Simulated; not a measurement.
# VSb (P6_3/mmc): convergence with wavefunction cutoff

Aim: find how far wavefunction cutoff must go before the results for VSb settle, at r2SCAN. This setting moves, with any that are tied to it; all else stays.

Everything below comes from runs of the program. Logs are shortened: lines on timing, memory, paths and dates and some standing lists are left out, and cuts for length are marked.

### 1 The structure

It takes space group P6_3/mmc (No. 194, hexagonal). The conventional cell has a = 4.140 Å, b = 4.140 Å, c = 5.591 Å, α = 90.00°, β = 90.00°, γ = 120.00°. Sb (site symmetry -6m2) has 6 V at 2.77 Å as nearest neighbours. V (site symmetry -3m) is surrounded by 6 Sb at 2.77 Å and 2 V at 2.80 Å.

The cell comes from a database or a generator and needn't be the stable form of this composition.

### 2 With wavefunction cutoff 400 eV

The input, input.yaml:

```yaml
crystal:
  lattice:
    - [4.1400578263, 0.0, 0.0]
    - [-2.0700289132, 3.5853952507, 0.0]
    - [0.0, 0.0, 5.590919]
  atoms:
    - { symbol: Sb, position: [0.3333333333, 0.6666666667, 0.75] }
    - { symbol: Sb, position: [0.6666666667, 0.3333333333, 0.25] }
    - { symbol: V, position: [0.0, 0.0, 0.5], spin: 2.0 }
    - { symbol: V, position: [0.0, 0.0, 0.0], spin: 2.0 }
hamiltonian:
  xc: r2scan
  pseudopotentials: { kind: nc, accuracy: standard }
magnetization:
  spin_polarized: true
kpoints:
  mp_grid: { grid: [6, 6, 4] }
scf:
  occupations: { method: fermi_dirac, width: 0.05 }
output:
  forces: true
  stress: true
  eigenvalues: true
basis:
  ecutwfc: "400 eV"
```

Potentials or basis: PseudoDojo standard (PBE files).

Launch:

```
$ dft run input.yaml --threads 2 --pin off --max-ram 5632MiB --backend cpu --events-out ev --progress --plain --runs-dir out
```

It took 9.9 s on 2 threads of Arm Neoverse V2, shared host; peak memory 0.45 GiB.

Results:

| Property | Result |
| --- | --- |
| Free energy | -8846.7176 eV |
| Pressure | -8.3 GPa |
| Band gap on the k mesh | none (metal or under the smearing width) |
| Net moment | 2.88 μB per cell |
| Absolute moment | 3.35 μB per cell |
| Site moments | Sb -0.09; V +1.29 μB |

### 3 With wavefunction cutoff 500 eV

Edit input.yaml of step 2 so:

```diff
@@ -24,2 +24,2 @@
 basis:
-  ecutwfc: "400 eV"
+  ecutwfc: "500 eV"
```

Potentials or basis: PseudoDojo standard (PBE files).

Launch:

```
$ dft run input.yaml --threads 2 --pin off --max-ram 5632MiB --backend cpu --events-out ev --progress --plain --runs-dir out
```

Run time: 15 s. Hardware: 2 threads of Arm Neoverse V2, shared host; peak memory 0.52 GiB.

What came out:

```yaml
Free_energy: -8977.2852 eV
Pressure: -4.6 GPa
Band_gap_on_the_k_mesh: none (metal or under the smearing width)
Net_moment: 3.65 μB per cell
Absolute_moment: 4.39 μB per cell
Site_moments: Sb -0.14; V +1.72 μB
```

### 4 With wavefunction cutoff 600 eV

Edit input.yaml of step 3 so:

```diff
@@ -24,2 +24,2 @@
 basis:
-  ecutwfc: "500 eV"
+  ecutwfc: "600 eV"
```

Launch:

```
$ dft run input.yaml --threads 2 --pin off --max-ram 5632MiB --backend cpu --events-out ev --progress --plain --runs-dir out
```

It took 18 s on 2 threads of Arm Neoverse V2, shared host; peak memory 0.59 GiB.

Results:

```
Free energy            : -9035.6828 eV
Pressure               : -0.5 GPa
Band gap on the k mesh : none (metal or under the smearing width)
Net moment             : 3.82 μB per cell
Absolute moment        : 4.66 μB per cell
Site moments           : Sb -0.15; V +1.84 μB
```

### 5 With wavefunction cutoff 700 eV

Edit input.yaml of step 4 so:

```diff
@@ -24,2 +24,2 @@
 basis:
-  ecutwfc: "600 eV"
+  ecutwfc: "700 eV"
```

Launch:

```
$ dft run input.yaml --threads 2 --pin off --max-ram 5632MiB --backend cpu --events-out ev --progress --plain --runs-dir out
```

Wall time 21 s (2 threads of Arm Neoverse V2, shared host); peak memory 0.66 GiB.

Results:

* Free energy: -9057.8631 eV
* Pressure: 1.1 GPa
* Band gap on the k mesh: none (metal or under the smearing width)
* Net moment: 3.96 μB per cell
* Absolute moment: 4.87 μB per cell
* Site moments: Sb -0.16; V +1.93 μB

### 6 With wavefunction cutoff 850 eV

Edit input.yaml of step 5 so:

```diff
@@ -24,2 +24,2 @@
 basis:
-  ecutwfc: "700 eV"
+  ecutwfc: "850 eV"
```

Potentials or basis: PseudoDojo standard (PBE files).

Launch:

```
$ dft run input.yaml --threads 2 --pin off --max-ram 5632MiB --backend cpu --events-out ev --progress --plain --runs-dir out
```

Wall time 21 s (2 threads of Arm Neoverse V2, shared host); peak memory 0.78 GiB.

Results (log left out):

| Item | Value |
| --- | --- |
| Free energy | -9065.9496 eV |
| Pressure | 1.2 GPa |
| Band gap on the k mesh | none (metal or under the smearing width) |
| Net moment | 3.95 μB per cell |
| Absolute moment | 4.84 μB per cell |
| Site moments | Sb -0.16; V +1.93 μB |

### 7 With wavefunction cutoff 1000 eV

Edit input.yaml of step 6 so:

```diff
@@ -24,2 +24,2 @@
 basis:
-  ecutwfc: "850 eV"
+  ecutwfc: "1000 eV"
```

Launch:

```
$ dft run input.yaml --threads 2 --pin off --max-ram 5632MiB --backend cpu --events-out ev --progress --plain --runs-dir out
```

Wall time 28 s (2 threads of Arm Neoverse V2, shared host); peak memory 0.98 GiB.

It converged, with:

| Quantity | Value |
| --- | --- |
| Free energy | -9066.8101 eV |
| Pressure | 1.3 GPa |
| Band gap on the k mesh | none (metal or under the smearing width) |
| Net moment | 3.95 μB per cell |
| Absolute moment | 4.84 μB per cell |
| Site moments | Sb -0.16; V +1.93 μB |

### 8 With wavefunction cutoff 1200 eV

Edit input.yaml of step 7 so:

```diff
@@ -24,2 +24,2 @@
 basis:
-  ecutwfc: "1000 eV"
+  ecutwfc: "1200 eV"
```

Launch:

```
$ dft run input.yaml --threads 2 --pin off --max-ram 5632MiB --backend cpu --events-out ev --progress --plain --runs-dir out
```

It took 41 s on 2 threads of Arm Neoverse V2, shared host; peak memory 1.2 GiB.

The run converged. Its results:

| Item | Value |
| --- | --- |
| Free energy | -9066.8509 eV |
| Pressure | 1.3 GPa |
| Band gap on the k mesh | none (metal or under the smearing width) |
| Net moment | 3.95 μB per cell |
| Absolute moment | 4.84 μB per cell |
| Site moments | Sb -0.16; V +1.93 μB |

### 9 With wavefunction cutoff 1400 eV

Edit input.yaml of step 8 so:

```diff
@@ -24,2 +24,2 @@
 basis:
-  ecutwfc: "1200 eV"
+  ecutwfc: "1400 eV"
```

Potentials or basis: PseudoDojo standard (PBE files).

Launch:

```
$ dft run input.yaml --threads 2 --pin off --max-ram 5632MiB --backend cpu --events-out ev --progress --plain --runs-dir out
```

Wall time 49 s (2 threads of Arm Neoverse V2, shared host); peak memory 1.5 GiB.

The run converged. Its results:

- Free energy: -9066.8526 eV
- Pressure: 1.3 GPa
- Band gap on the k mesh: none (metal or under the smearing width)
- Net moment: 3.95 μB per cell
- Absolute moment: 4.84 μB per cell
- Site moments: Sb -0.16; V +1.93 μB

### 10 With wavefunction cutoff 1700 eV

Edit input.yaml of step 9 so:

```diff
@@ -24,2 +24,2 @@
 basis:
-  ecutwfc: "1400 eV"
+  ecutwfc: "1700 eV"
```

Potentials or basis: PseudoDojo standard (PBE files).

Launch:

```
$ dft run input.yaml --threads 2 --pin off --max-ram 5632MiB --backend cpu --events-out ev --progress --plain --runs-dir out
```

Output:

```text
Warning: hamiltonian.xc reads the kinetic-energy density τ on the library's norm-conserving files, and those of Sb, V were made for PBE. This build holds files of Sb, V that were made for r²SCAN, which a deck under this functional can read where it names no table (hamiltonian.pseudopotentials.accuracy or source), types no xc_functional and has no exact exchange, max_exx_coeff or level of output.embedding that keeps them out. To compare such runs, type hamiltonian.pseudopotentials: {kind: paw, frozen_core: stored} on both or, where PAW refuses one, {kind: nc, accuracy: standard}
Warning: RAYON_NUM_THREADS=2 ignored (pool sized by the plan → 2); use --threads N
Engine: dft, aarch64-unknown-linux-gnu
Pseudopotentials: kind: nc
Pseudopotential: Sb, nc, valence charge 15, recommended cutoff 1088.45545 eV (normal), Sb.nc.paw (PseudoDojo's, or run here from an input of PseudoDojo's; its table is named by hamiltonian.pseudopotentials.accuracy)
Pseudopotential: V, nc, valence charge 13, recommended cutoff 1142.878222 eV (normal), V.nc.paw (PseudoDojo's, or run here from an input of PseudoDojo's; its table is named by hamiltonian.pseudopotentials.accuracy)
Functional definition: r2SCAN
  parameter k0 = 0.174
  parameter k1 = 0.065
  parameter a1 = 4.9479
  exchange = r2scan_x(k0 = k0, k1 = k1, a1 = a1)
  correlation = r2scan_c
Crystal: 4 atoms, lattice volume = 82.990 Å³
Basis set: ecut = 1700 eV, 13201 PW (Γ), exchange–correlation on 240×240×320 points (64 copies of the dense FFT grid, shifted against one another)
Bands: 36, of which v1, the nominal top of the filled ones, is band 28 counted from 1 (27 counted from 0)
Symmetry: 24 space group operations
Space group: P63/mmc (ITA 194), of the structure as read, at distance tolerance 4.4e-5 Å
Magnetic group: BNS 194.263 (UNI 1493), of the structure as read, at distance tolerance 4.4e-5 Å
k-points: 21 of 144
Non-local potential: Sb, projectors of the file, l = 0: 2, l = 1: 2, l = 2: 2, l = 3: 2
Non-local potential: V, projectors of the file, l = 0: 2, l = 1: 2, l = 2: 2
[... 38 lines left out ...]
  E_band       = -673.807101
  E_kinetic    = 4574.365180
  E_local      = -5382.425279  (includes V_loc(G=0)·N_el)
  E_nonlocal   = -2579.019770
  E_hartree    = 2083.102092
  E_xc         = -1965.514611
  E_vxc        = -1580.070546  (∫ρ·V_xc dr)
  E_vtau       = 127.140072  (kinetic-family band-sum trace: ∫τ·v_τ [+ j·A + Jᵃ·Aᵃ] dr)
  E_ewald      = -5797.342987
  E_smearing   = -0.019686  (= −TS)
  E_closure    = 0.000000  (closes the sum)
  Σ components = -9066.855061   (vs F -9066.855061, Δ=0.00e0)
--- Forces (eV/Å), atoms counted from 1 ---
  atom   1  Sb     0.00000000    -0.00000000     0.00000000
  atom   2  Sb    -0.00000000     0.00000000     0.00000000
  atom   3  V     -0.00000000    -0.00000000     0.00000000
  atom   4  V     -0.00000000    -0.00000000    -0.00000000
  max |Σ_I F_I| component: 3.94e-30 eV/Å
--- Stress (GPa, compression-positive) ---
        0.304918      -0.000000       0.000000
       -0.000000       0.304918       0.000000
        0.000000       0.000000       3.162074
  P = ⅓ Tr σ = 1.2573 GPa (12.573 kbar)
--- Band table (eV; the first three rows and the last of 42) ---
  k-point 0 ↑: bands = ["-55.5606", "-55.5244", "-28.1084", "-28.0062", "-28.0062", "-27.9709", "-27.9709", "-27.7849", "-15.9225", "-15.9225", "-15.8854", "-15.8854", "-15.8831", "-15.8797", "-15.8768", "-15.8768", "-15.8704", "-15.8704", "0.9018", "4.2742", "7.5197", "9.7392", "9.7392", "10.3729", "11.3861", "11.3861", "12.1907", "12.1907", "13.7469", "13.7469", "13.7475", "13.7475", "15.0692", "16.1584", "16.3668", "17.3026"]
  k-point 1 ↑: bands = ["-55.5553", "-55.5297", "-28.0618", "-28.0011", "-28.0011", "-27.9761", "-27.9761", "-27.8330", "-15.9177", "-15.9177", "-15.8926", "-15.8926", "-15.8825", "-15.8801", "-15.8741", "-15.8741", "-15.8707", "-15.8707", "1.2008", "3.3496", "8.7661", "9.9841", "9.9841", "10.6194", "11.5725", "11.5725", "11.6415", "11.6415", "12.7552", "12.7552", "14.1624", "14.7836", "15.1402", "15.1402", "17.1259", "17.1259"]
  k-point 2 ↑: bands = ["-55.5425", "-55.5425", "-27.9886", "-27.9886", "-27.9886", "-27.9886", "-27.9481", "-27.9481", "-15.9059", "-15.9059", "-15.9059", "-15.9059", "-15.8812", "-15.8812", "-15.8717", "-15.8717", "-15.8717", "-15.8717", "2.0653", "2.0653", "10.5354", "10.5354", "10.6784", "10.6784", "10.6784", "10.6784", "12.0740", "12.0740", "12.0740", "12.0740", "13.4057", "13.4057", "16.4211", "16.4211", "16.4211", "16.4211"]
  k-point 20 ↓: bands = ["-52.8221", "-52.8221", "-25.7162", "-25.7162", "-25.2138", "-25.2138", "-25.2112", "-25.2112", "-15.9478", "-15.9478", "-15.9427", "-15.9427", "-15.9152", "-15.9152", "-15.8990", "-15.8990", "-15.8969", "-15.8969", "3.1764", "3.1764", "8.4188", "8.4188", "9.2394", "9.2394", "11.8525", "11.8525", "14.5277", "14.5277", "14.7514", "14.7514", "15.5014", "15.5014", "16.0096", "16.0096", "18.4304", "18.4304"]
```

It took 69 s on 2 threads of Arm Neoverse V2, shared host; peak memory 1.9 GiB.

Results:

```yaml
Free_energy: -9066.8551 eV
Pressure: 1.3 GPa
Band_gap_on_the_k_mesh: none (metal or under the smearing width)
Net_moment: 3.95 μB per cell
Absolute_moment: 4.84 μB per cell
Site_moments: Sb -0.16; V +1.93 μB
```

### 11 Result

| wavefunction cutoff | energy less the tightest run, at zero smearing (meV/atom) | pressure (GPa) | absolute moment (μB) | SCF cycles | CPU time (s) | peak memory (GiB) |
| --- | --- | --- | --- | --- | --- | --- |
| 400 eV | 55035.10 | -8.27 | 3.35 | 18 | 19 | 0.45 |
| 500 eV | 22393.48 | -4.61 | 4.39 | 17 | 29 | 0.52 |
| 600 eV | 7793.52 | -0.46 | 4.66 | 17 | 36 | 0.59 |
| 700 eV | 2247.86 | 1.06 | 4.87 | 16 | 40 | 0.66 |
| 850 eV | 226.37 | 1.18 | 4.84 | 16 | 42 | 0.78 |
| 1000 eV | 11.24 | 1.25 | 4.84 | 17 | 55 | 0.98 |
| 1200 eV | 1.05 | 1.26 | 4.84 | 17 | 79 | 1.2 |
| 1400 eV | 0.62 | 1.26 | 4.84 | 16 | 95 | 1.5 |
| 1700 eV | 0.00 | 1.26 | 4.84 | 16 | 140 | 1.9 |

Against the tightest run, the energy stays within 1 meV/atom from 1400 eV on; the pressure stays within 0.1 GPa from 850 eV on; the absolute moment stays within 0.02 μB from 850 eV on. The tightest run that finished is the yardstick and may itself not be fully converged.

Caveats: the meta-GGA runs on potentials made for a GGA; the magnetic or orbital state may not be the lowest; the potentials were made for another functional, which shifts forces and pressure.
